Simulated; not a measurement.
# LiF: a listed cell, distorted in several ways

Aim: see how energy, forces, stress and gap of LiF answer to moves of single atoms, further strains and shifts, distortions that keep the symmetry. Nothing is relaxed unless a step says so.

Method: DFT PBEsol, scalar-relativistic, plane waves, PAW.

**1. The system as given**

Symmetry: P6_3mc, No. 186, hexagonal system. The conventional cell has a = 3.061 Å, b = 3.061 Å, c = 4.807 Å, α = 90.00°, β = 90.00°, γ = 120.00°. Li (site symmetry 3m) has 4 F at 1.85 to 1.86 Å as nearest neighbours. F (site symmetry 3m) is surrounded by 4 Li at 1.85 to 1.86 Å.

As a file:

```cif
data_structure
_symmetry_space_group_name_H-M 'P6_3mc'
_symmetry_Int_Tables_number 186
_cell_length_a 3.0609
_cell_length_b 3.0609
_cell_length_c 4.8073
_cell_angle_alpha 90.000
_cell_angle_beta 90.000
_cell_angle_gamma 120.000
_cell_volume 39.01
loop_
_atom_site_label
_atom_site_type_symbol
_atom_site_symmetry_multiplicity
_atom_site_Wyckoff_symbol
_atom_site_fract_x
_atom_site_fract_y
_atom_site_fract_z
_atom_site_occupancy
Li1 Li 2 b 0.33333 0.66667 0.38115 1
F1 F 2 b 0.33333 0.66667 0.99384 1
```

The structure comes from the Materials Project (structure only).

**2. A distortion that keeps the symmetry**

Against the listed cell: strain xx, yy, zz, yz, xz, xy = +2.3, +2.3, -0.7, +0.0, +0.0, +0.0 %; atoms moved by 0.06 Å root mean square, at most 0.06 Å.

input.yaml

```yaml
crystal:
  lattice:
    - [3.1301476668, 0.0, 0.0]
    - [-1.5650738333, 2.710787397, 0.0]
    - [0.0, 0.0, 4.7717984414]
  atoms:
    - { symbol: Li, position: [0.33333333, 0.66666667, 0.3686733053] }
    - { symbol: Li, position: [0.66666667, 0.33333333, 0.8686733053] }
    - { symbol: F, position: [0.33333333, 0.66666667, 1.0063246947] }
    - { symbol: F, position: [0.66666667, 0.33333333, 0.5063246947] }
basis:
  ecutwfc: 420
kpoints:
  mp_grid: { grid: [9, 9, 6] }
hamiltonian:
  xc: pbesol
scf:
  occupations: { method: gaussian, width: 0.02 }
output:
  forces: true
  stress: true
  eigenvalues: true
  populations: true
```

Launch:

```
$ dft run input.yaml --threads 1 --pin off --max-ram 1331MiB --backend cpu --events-out ev --progress --plain --runs-dir out
```

The program printed, shortened:

```text
Warning: RAYON_NUM_THREADS=1 ignored (pool sized by the plan → 1); use --threads N
[...]
Pseudopotentials: kind: paw
Pseudopotential: Li, paw, valence charge 3, recommended cutoff 420 eV (normal), Li.paw
Pseudopotential: F, paw, valence charge 7, recommended cutoff 420 eV (normal), F.paw
Functional definition: PBEsol
[...]
Crystal: 4 atoms, lattice volume = 40.489 Å³
Basis set: ecut = 420 eV, 783 PW (Γ), exchange–correlation on 48×48×64 points (8 copies of the dense FFT grid, shifted against one another)
Bands: 14, of which v1, the nominal top of the filled ones, is band 10 counted from 1 (9 counted from 0)
Symmetry: 12 space group operations
Space group: P63mc (ITA 186), of the structure as read, at distance tolerance 3.4e-5 Å
k-points: 48 of 486 (time reversal used)
[...]
SCF iter   1: F=—  HF=-2012.947895 eV  |F-HF|=—  |Δ(HF+E_count)|=         —  Δρ=1.24e-2  dr2=3.81e-2  ethr=1.77e-3  ⟨swp⟩=5.9  Hψ=3267  notcnv=0
[...]
SCF iter   6: F=-2012.935261 eV  HF=-2012.935261 eV  |F-HF|=1.85e-9  |Δ(HF+E_count)|=   7.50e-8  Δρ=4.32e-6  dr2=3.49e-9  ethr=4.69e-10  ⟨swp⟩=2.0  Hψ=2039  notcnv=0
[...]
SCF converged after 6 iterations
Free energy (F): -2012.935261 eV
[...]
E sigma→0 (E₀):  -2012.935261 eV
Fermi energy:    2.693145 eV
[...]
--- Forces (eV/Å), atoms counted from 1 ---
  atom   1  Li    -0.00000000     0.00000000     0.68970236
  atom   2  Li    -0.00000000    -0.00000000     0.68970236
  atom   3  F      0.00000000    -0.00000000    -0.68972732
  atom   4  F      0.00000000     0.00000000    -0.68972732
[...]
--- Stress (GPa, compression-positive) ---
       -2.592906      -0.000000      -0.000000
       -0.000000      -2.592906      -0.000000
       -0.000000      -0.000000       6.983177
  P = ⅓ Tr σ = 0.5991 GPa (5.991 kbar)
--- Band table (eV; the first three rows and the last of 48) ---
  k-point 0: bands = ["-40.8030", "-40.7534", "-20.3020", "-20.1173", "-3.0823", "-1.4858", "-1.4858", "-1.1429", "-1.1236", "-1.1236", "6.5098", "10.9068", "13.9995", "17.1664"]
[...]
--- Löwdin populations: 4 sites ---
  site symbol       q [e]
     0     Li      2.2042
     1     Li      2.2042
     2      F      7.7361
     3      F      7.7361
  spilling = 0.005971 (of n_electrons = 20.000000)
```

It took 7.7 s on 1 thread of an x86-64 CPU, shared host; peak memory 0.34 GiB.

By site:

```tsv
atom	Löwdin electrons
Li1	2.20
Li2	2.20
F3	7.74
F4	7.74
```

**3. Variant: mp_grid.grid [6, 6, 4], chi_scale 0.1**

input.yaml, as its differences from that of step 2:

```diff
@@ -13,3 +13,3 @@
 kpoints:
-  mp_grid: { grid: [9, 9, 6] }
+  mp_grid: { grid: [6, 6, 4] }
 hamiltonian:
@@ -18,6 +18,6 @@
   occupations: { method: gaussian, width: 0.02 }
+  initial_density: { chi_scale: 0.1 }
 output:
   forces: true
+  eigenvalues: true
   stress: true
-  eigenvalues: true
-  populations: true
```

Launch:

```
$ dft run input.yaml --threads 1 --pin off --max-ram 1331MiB --backend cpu --events-out ev --progress --plain --runs-dir out
```

The program printed, shortened:

```text
Warning: RAYON_NUM_THREADS=1 ignored (pool sized by the plan → 1); use --threads N
[...]
[... 4 set-up lines as earlier in the session ...]
[...]
Crystal: 4 atoms, lattice volume = 40.489 Å³
Basis set: ecut = 420 eV, 783 PW (Γ), exchange–correlation on 48×48×64 points (8 copies of the dense FFT grid, shifted against one another)
Bands: 14, of which v1, the nominal top of the filled ones, is band 10 counted from 1 (9 counted from 0)
[... 2 set-up lines as earlier in the session ...]
k-points: 21 of 144 (time reversal used)
[...]
SCF iter   1: F=—  HF=-2013.023855 eV  |F-HF|=—  |Δ(HF+E_count)|=         —  Δρ=5.45e-2  dr2=8.34e-1  ethr=3.10e-3  ⟨swp⟩=6.0  Hψ=1433  notcnv=0
[...]
SCF iter   7: F=-2012.935262 eV  HF=-2012.935262 eV  |F-HF|=1.52e-9  |Δ(HF+E_count)|=   3.77e-8  Δρ=2.55e-6  dr2=6.67e-10  ethr=1.62e-10  ⟨swp⟩=1.6  Hψ=882  notcnv=0
[...]
SCF converged after 7 iterations
Free energy (F): -2012.935262 eV
[...]
E sigma→0 (E₀):  -2012.935262 eV
Fermi energy:    2.693052 eV
[...]
--- Forces (eV/Å), atoms counted from 1 ---
  atom   1  Li    -0.00000000     0.00000000     0.68968345
  atom   2  Li    -0.00000000    -0.00000000     0.68968345
  atom   3  F      0.00000000    -0.00000000    -0.68968814
  atom   4  F      0.00000000     0.00000000    -0.68968814
[...]
--- Stress (GPa, compression-positive) ---
       -2.591579      -0.000000      -0.000000
       -0.000000      -2.591579      -0.000000
       -0.000000      -0.000000       6.984709
  P = ⅓ Tr σ = 0.6005 GPa (6.005 kbar)
--- Band table (eV; the first three rows and the last of 21) ---
  k-point 0: bands = ["-40.8030", "-40.7533", "-20.3021", "-20.1174", "-3.0824", "-1.4859", "-1.4859", "-1.1429", "-1.1237", "-1.1237", "6.5097", "10.9067", "13.9994", "17.1664"]
[...]
```

Run time: 3.5 s. Hardware: 1 thread of an x86-64 CPU, shared host; peak memory 0.28 GiB.

```tsv
run	ending	energy change	pressure (GPa)	gap (eV)	force (eV/Å)	cycles	time
step 2	converged	0	0.6	7.63	0.69	6	7.7 s
variant	converged	0.0 meV/atom	0.6	7.63	0.69	7	3.5 s
```

Changing the k-point mesh and start leaves the energy as it was (0.0 meV/atom). Cost: 7 SCF cycles against 6, 3.5 s against 7.7 s.

**4. A change within the space group**

Against the listed cell: strain xx, yy, zz, yz, xz, xy = -0.3, -0.3, -1.8, +0.0, +0.0, +0.0 %; atoms moved by 0.15 Å root mean square, at most 0.15 Å.

input.yaml

```yaml
crystal:
  lattice:
    - [3.0504407939, 0.0, 0.0]
    - [-1.5252203969, 2.6417592203, 0.0]
    - [0.0, 0.0, 4.7187255782]
  atoms:
    - { symbol: Li, position: [0.33333333, 0.66666667, 0.3499518733] }
    - { symbol: Li, position: [0.66666667, 0.33333333, 0.8499518733] }
    - { symbol: F, position: [0.33333333, 0.66666667, 1.0250461267] }
    - { symbol: F, position: [0.66666667, 0.33333333, 0.5250461267] }
basis:
  ecutwfc: 420
kpoints:
  mp_grid: { grid: [9, 9, 6] }
hamiltonian:
  xc: pbesol
scf:
  occupations: { method: gaussian, width: 0.02 }
output:
  forces: true
  stress: true
  eigenvalues: true
  populations: true
```

Launch:

```
$ dft run input.yaml --threads 1 --pin off --max-ram 1331MiB --backend cpu --events-out ev --progress --plain --runs-dir out
```

The program printed, shortened:

```text
Warning: RAYON_NUM_THREADS=1 ignored (pool sized by the plan → 1); use --threads N
[...]
[... 4 set-up lines as earlier in the session ...]
[...]
Crystal: 4 atoms, lattice volume = 38.026 Å³
Basis set: ecut = 420 eV, 747 PW (Γ), exchange–correlation on 48×48×64 points (8 copies of the dense FFT grid, shifted against one another)
Bands: 14, of which v1, the nominal top of the filled ones, is band 10 counted from 1 (9 counted from 0)
[... 2 set-up lines as earlier in the session ...]
k-points: 48 of 486 (time reversal used)
[...]
SCF converged after 6 iterations
Free energy (F): -2012.333570 eV
[...]
E sigma→0 (E₀):  -2012.333570 eV
Fermi energy:    3.208523 eV
[...]
--- Forces (eV/Å), atoms counted from 1 ---
  atom   1  Li     0.00000000    -0.00000000     2.93012442
  atom   2  Li    -0.00000000     0.00000000     2.93012442
  atom   3  F     -0.00000000     0.00000000    -2.93014298
  atom   4  F      0.00000000    -0.00000000    -2.93014298
[...]
--- Stress (GPa, compression-positive) ---
       -1.176746       0.000000       0.000000
        0.000000      -1.176746       0.000000
        0.000000       0.000000      34.414211
  P = ⅓ Tr σ = 10.6869 GPa (106.869 kbar)
--- Band table (eV; the first three rows and the last of 48) ---
  k-point 0: bands = ["-40.2241", "-40.1493", "-20.0001", "-19.9457", "-2.6625", "-1.0888", "-1.0888", "-1.0566", "-0.6974", "-0.6974", "7.1144", "11.6019", "14.5468", "18.3221"]
[...]
--- Löwdin populations: 4 sites ---
  site symbol       q [e]
     0     Li      2.2010
     1     Li      2.2010
     2      F      7.7390
     3      F      7.7390
  spilling = 0.005993 (of n_electrons = 20.000000)
```

Run time: 7.9 s. Hardware: 1 thread of an x86-64 CPU, shared host; peak memory 0.33 GiB.

Per atom:

```tsv
atom	Löwdin electrons
Li1	2.20
Li2	2.20
F3	7.74
F4	7.74
```

**5. Changing settings: starting moments, dispersion d3bj, spin_polarized true**

input.yaml

```yaml
crystal:
  lattice:
    - [3.0504407939, 0.0, 0.0]
    - [-1.5252203969, 2.6417592203, 0.0]
    - [0.0, 0.0, 4.7187255782]
  atoms:
    - { symbol: Li, position: [0.33333333, 0.66666667, 0.3499518733], spin: 0.2 }
    - { symbol: Li, position: [0.66666667, 0.33333333, 0.8499518733], spin: 0.2 }
    - { symbol: F, position: [0.33333333, 0.66666667, 1.0250461267], spin: 0.2 }
    - { symbol: F, position: [0.66666667, 0.33333333, 0.5250461267], spin: 0.2 }
basis:
  ecutwfc: 420
kpoints:
  mp_grid: { grid: [9, 9, 6] }
hamiltonian:
  xc: pbesol
  dispersion: d3bj
scf:
  occupations: { method: gaussian, width: 0.02 }
output:
  forces: true
  eigenvalues: true
  stress: true
magnetization:
  spin_polarized: true
```

Launch:

```
$ dft run input.yaml --threads 1 --pin off --max-ram 1331MiB --backend cpu --events-out ev --progress --plain --runs-dir out
```

The program printed:

```text
Warning: RAYON_NUM_THREADS=1 ignored (pool sized by the plan → 1); use --threads N
Engine: dft, x86_64-unknown-linux-gnu
[... 4 set-up lines as earlier in the session ...]
  exchange = pbesol_x
  correlation = pbesol_c
Crystal: 4 atoms, lattice volume = 38.026 Å³
Basis set: ecut = 420 eV, 747 PW (Γ), exchange–correlation on 48×48×64 points (8 copies of the dense FFT grid, shifted against one another)
Bands: 15, of which v1, the nominal top of the filled ones, is band 10 counted from 1 (9 counted from 0)
[... 2 set-up lines as earlier in the session ...]
Magnetic group: BNS 186.203 (UNI 1433), of the structure as read, at distance tolerance 3.4e-5 Å
k-points: 48 of 486 (time reversal used)
Non-local potential: Li, projectors of the file, l = 0: 3, l = 1: 2, l = 2: 1
Non-local potential: F, projectors of the file, l = 0: 2, l = 1: 2, l = 2: 1
PAW form: soft (Blöchl's): semilocal exchange-correlation on the pseudo side does not see the compensation charge
PAW frozen core: F, regenerated for the run's functional, and the local potential with it (the file was generated under x = pbe(κ = 0.804, μ = 0.2195149727645171), c = pbe(β = 0.06672455060314922))
PAW one-centre angular grid: Li, 110 points (default); XC on 64 Gauss nodes
PAW one-centre angular grid: F, 110 points (default); XC on 64 Gauss nodes
Initial density: superposition of atomic densities (chi_scale 0.1, normalization cell, long waves kept (reshape's long-wave potential 0.00 eV rms))
Starting moments: Σ|m| = 0.8 μB on 4 of 4 sites
Initial wavefunctions: pseudopotential atomic-orbital guess
Functional: x = pbesol(κ = 0.804, μ = 0.12345679012345678), c = pbesol(β = 0.046)
SCF iter   1: F=—  HF=-2012.894295 eV  |F-HF|=—  |Δ(HF+E_count)|=         —  Δρ=5.10e-2 (↑2.38e-2 ↓5.10e-2)  dr2=9.07e-1  dr2_m=2.57e-1  M=0.000 μB ∫|m|=0.047 μB  β_m=0.30  ethr=3.10e-3  ⟨swp⟩=5.9  Hψ=7543  notcnv=0
preconditioner: auto → none  [insulator: Δε(μ)=7.144 eV  Ē_g=19.569 eV  σ=0.020 eV  W_gap=1.00  n_scr=8 (ndim 8)  ℏωp=24.1 eV  f_vac=0.000  D(μ)=0.00/eV (n_scr^D=0)  ε∞_Penn≈2.5]
SCF iter   2: F=—  HF=-2012.796558 eV  |F-HF|=—  |Δ(HF+E_count)|=   9.77e-2  Δρ=3.53e-2 (↑1.63e-2 ↓3.53e-2)  dr2=4.08e-1  dr2_m=1.30e-1  M=0.000 μB ∫|m|=0.035 μB  β_m=0.30  ethr=3.10e-3  ⟨swp⟩=2.0  Hψ=2580  notcnv=0  defer=89
SCF iter   3: F=—  HF=-2012.799851 eV  |F-HF|=—  |Δ(HF+E_count)|=   3.29e-3  Δρ=1.42e-2 (↑1.36e-2 ↓1.42e-2)  dr2=4.78e-3  dr2_m=6.55e-2  M=0.000 μB ∫|m|=0.026 μB  β_m=0.30  ethr=2.04e-3  ⟨swp⟩=3.0  Hψ=2684  notcnv=0  defer=94
SCF iter   4: F=—  HF=-2012.814391 eV  |F-HF|=—  |Δ(HF+E_count)|=   1.45e-2  Δρ=9.91e-3 (↑9.91e-3 ↓9.72e-3)  dr2=1.05e-3  dr2_m=3.31e-2  M=0.000 μB ∫|m|=0.020 μB  β_m=0.30  ethr=2.39e-5  ⟨swp⟩=2.5  Hψ=2506  notcnv=0  defer=96
SCF iter   5: F=—  HF=-2012.821294 eV  |F-HF|=—  |Δ(HF+E_count)|=   6.90e-3  Δρ=7.01e-3 (↑7.01e-3 ↓6.89e-3)  dr2=5.16e-5  dr2_m=1.68e-2  M=0.000 μB ∫|m|=0.016 μB  β_m=0.30  ethr=5.26e-6  ⟨swp⟩=2.0  Hψ=2496  notcnv=0  defer=96
SCF iter   6: F=—  HF=-2012.824608 eV  |F-HF|=—  |Δ(HF+E_count)|=   3.31e-3  Δρ=4.97e-3 (↑4.97e-3 ↓4.93e-3)  dr2=8.76e-6  dr2_m=8.55e-3  M=0.000 μB ∫|m|=0.012 μB  β_m=0.30  ethr=2.58e-7  ⟨swp⟩=2.0  Hψ=2411  notcnv=0  defer=96
SCF iter   7: F=—  HF=-2012.826260 eV  |F-HF|=—  |Δ(HF+E_count)|=   1.65e-3  Δρ=3.54e-3 (↑3.54e-3 ↓3.54e-3)  dr2=7.60e-8  dr2_m=4.36e-3  M=0.000 μB ∫|m|=0.009 μB  β_m=0.30  ethr=4.38e-8  ⟨swp⟩=2.0  Hψ=2305  notcnv=0  defer=96
Mixer restart at iter 7: flushing history
spin-set hold released at iteration 7 (site moments contracting): the magnetisation degrees of freedom join the quasi-Newton model from the next iteration; the mixer history was flushed
SCF iter   8: F=—  HF=-2012.827092 eV  |F-HF|=—  |Δ(HF+E_count)|=   8.32e-4  Δρ=2.53e-3 (↑2.53e-3 ↓2.53e-3)  dr2=3.59e-8  dr2_m=2.24e-3  M=0.000 μB ∫|m|=0.007 μB  β_m=0.65  ethr=3.80e-10  ⟨swp⟩=3.0  Hψ=3264  notcnv=0  defer=96
SCF iter   9: F=—  HF=-2012.827952 eV  |F-HF|=—  |Δ(HF+E_count)|=   8.60e-4  Δρ=9.62e-5 (↑9.25e-5 ↓9.62e-5)  dr2=3.59e-9  dr2_m=3.10e-6  M=0.000 μB ∫|m|=0.001 μB  β_m=0.82  ethr=1.80e-10  ⟨swp⟩=3.0  Hψ=3264  notcnv=0  defer=96
SCF iter  10: F=—  HF=-2012.828024 eV  |F-HF|=—  |Δ(HF+E_count)|=   7.19e-5  Δρ=3.85e-5 (↑3.85e-5 ↓3.55e-5)  dr2=3.89e-9  dr2_m=4.75e-7  M=0.000 μB ∫|m|=0.000 μB  β_m=0.91  ethr=1.80e-11  ⟨swp⟩=8.9  Hψ=7109  notcnv=0
SCF iter  11: F=—  HF=-2012.828024 eV  |F-HF|=—  |Δ(HF+E_count)|=   2.90e-7  Δρ=5.43e-6 (↑3.79e-6 ↓5.43e-6)  dr2=1.72e-8  dr2_m=3.17e-10  M=0.000 μB ∫|m|=0.000 μB  β_m=0.88  ethr=1.80e-11  ⟨swp⟩=4.1  Hψ=4966  notcnv=0
SCF iter  12: F=—  HF=-2012.828024 eV  |F-HF|=—  |Δ(HF+E_count)|=  9.73e-10  Δρ=4.73e-6 (↑4.73e-6 ↓4.33e-6)  dr2=1.78e-8  dr2_m=2.92e-11  M=0.000 μB ∫|m|=0.000 μB  β_m=0.68  ethr=1.80e-11  ⟨swp⟩=3.4  Hψ=4295  notcnv=0
SCF iter  13: F=-2012.828024 eV  HF=-2012.828024 eV  |F-HF|=2.01e-10  |Δ(HF+E_count)|=   5.43e-9  Δρ=6.04e-7 (↑6.04e-7 ↓4.83e-7)  dr2=2.45e-10  dr2_m=2.53e-12  M=0.000 μB ∫|m|=0.000 μB  ethr=1.80e-11  ⟨swp⟩=3.0  Hψ=3360  notcnv=0
SCF 1 converged in 13 iterations: F = -2012.828024 eV  dr2 = 2.45e-10
WARN: the starting moments were not kept: the SCF closed with an absolute magnetisation of 4.5e-7 μB, where they sum to 0.8 μB in size (4 sites). That is at most 0.1 of that sum. Measured as dr2_m measures the in/out step, that magnetisation stands 7.6e-14 eV from none, at or under the dr2_threshold of 1.0e-7 eV: it is no larger than a step whose dr2_m would equal this threshold. The system may hold no moment; this SCF shows only that its start led to no more than that. To try another start: raise the starting moments (crystal.atoms[].spin, magnetization.per_species, magnetization.initial_magnetization, or on a non-collinear deck that types none of these the spinor_matrix: blocks that start its atoms; where the total moment is fixed, keep their sum and leave initial_magnetization as it is; typed ones take the place of any that the run laid by itself, positive ones on a crystal's lanthanoids without a Hubbard term where scf.initial_density.shell_occupations: [] is typed) or, if the notice of its spin-set hold's release reads "site moments contracting" or "site moments show no strong build", lengthen the hold (scf.mixing.spin_hold: { on: { confirm: 4 } }). Each may lead to a state that holds a moment. A second SCF, from the converged charge density, with the starting moments and any scf.initial_density.shell_occupations laid on it anew, would have followed, and was not run: the deck does not ask for one (magnetization.retry_lost_moments is false, the default). To let it run, set magnetization.retry_lost_moments: true and run the deck again, where that key's refused combinations let it; where memory then withholds it, that run's warning says so.
SCF converged after 13 iterations
Magnetization: 0.0000 μB (10.0000 up, 10.0000 down)
Absolute magnetization: 0.0000 μB (∫|ρ↑−ρ↓|, with the PAW one-centre terms)
Spin contamination: 0.0000 ħ² per cell (⟨S²⟩ above its minimum at these occupations)
Per-site moments (μB) at R_I (Å): [(-9.279983948296458e-9, 0.632420686006555), (-9.279983898424253e-9, 0.6324206860065549), (8.787353304115293e-8, 0.632420686006555), (8.787353309145015e-8, 0.6324206860065549)]
Free energy (F): -2012.828024 eV
Harris-Foulkes:  -2012.828024 eV  (|F-HF|=2.01e-10)
Internal energy: -2012.828024 eV  (E = F + TS)
E sigma→0 (E₀):  -2012.828024 eV
Fermi energy:    3.208513 eV
--- Per-component energies (eV) ---
  E_band       = -259.834529
  E_kinetic    = 462.858785
  E_local      = -1472.353987  (includes V_loc(G=0)·N_el)
  E_nonlocal   = 82.796309
  E_hartree    = 528.209762
  E_xc         = -180.753599
  E_vxc        = -233.325765  (∫ρ·V_xc dr)
  E_paw        = -427.647090  (= ΣΔE_a)
  E_vpaw       = -156.234175  (= ΣTr[D̂ρ^β])
  E_aug_tail   = 0.004153  (compensation charges beyond the density's cutoff)
  E_ewald      = -1005.532790
  E_disp       = -0.494454  (pairwise vdW)
  E_core_change = 0.084885  (= ΣΔE_core)
  E_smearing   = -0.000000  (= −TS)
  E_closure    = -0.000000  (closes the sum)
  Σ components = -2012.828024   (vs F -2012.828024, Δ=0.00e0)
--- Forces (eV/Å), atoms counted from 1 ---
  atom   1  Li     0.00000000    -0.00000000     2.93048360
  atom   2  Li    -0.00000000     0.00000000     2.93048360
  atom   3  F     -0.00000000     0.00000000    -2.93048886
  atom   4  F      0.00000000    -0.00000000    -2.93048886
  max |Σ_I F_I| component: 1.05e-5 eV/Å
--- Stress (GPa, compression-positive) ---
       -3.306556       0.000000       0.000000
        0.000000      -3.306556      -0.000000
        0.000000       0.000000      32.272489
  P = ⅓ Tr σ = 8.5531 GPa (85.531 kbar)
--- Band table (eV; the first three rows and the last of 96) ---
  k-point 0 ↑: bands = ["-40.2241", "-40.1493", "-20.0001", "-19.9457", "-2.6625", "-1.0888", "-1.0888", "-1.0565", "-0.6974", "-0.6974", "7.1144", "11.6019", "14.5468", "18.3221", "18.3221"]
  k-point 1 ↑: bands = ["-40.2191", "-40.1543", "-19.9975", "-19.9504", "-2.5557", "-1.1636", "-1.0631", "-1.0631", "-0.7238", "-0.7238", "7.2888", "10.9157", "15.2903", "18.3138", "18.3138"]
  k-point 2 ↑: bands = ["-40.2054", "-40.1680", "-19.9896", "-19.9625", "-2.2622", "-1.4579", "-0.9917", "-0.9917", "-0.7957", "-0.7957", "7.8061", "9.7309", "16.6319", "18.3676", "18.3676"]
  k-point 47 ↓: bands = ["-40.1622", "-40.1622", "-19.7922", "-19.7922", "-2.1627", "-2.1627", "-2.1136", "-2.1136", "-1.2877", "-1.2877", "11.6742", "11.6742", "13.1186", "13.1186", "18.0311"]
```

It took 20 s on 1 thread of an x86-64 CPU, shared host; peak memory 0.35 GiB.

```tsv
run	ending	energy change	pressure (GPa)	gap (eV)	force (eV/Å)	cycles	time
step 4	converged	0	10.7	7.81	2.93	6	7.9 s
variant	converged	-123.6 meV/atom (offset of the dispersion model)	8.6	7.81	2.93	13	20 s
```

Changing the spin polarisation and dispersion term moves the energy by -123.6 meV/atom, and the pressure goes from 10.7 to 8.6 GPa. Cost: 13 SCF cycles against 6, 20 s against 7.9 s.

(Continued in part 2 of 2.)
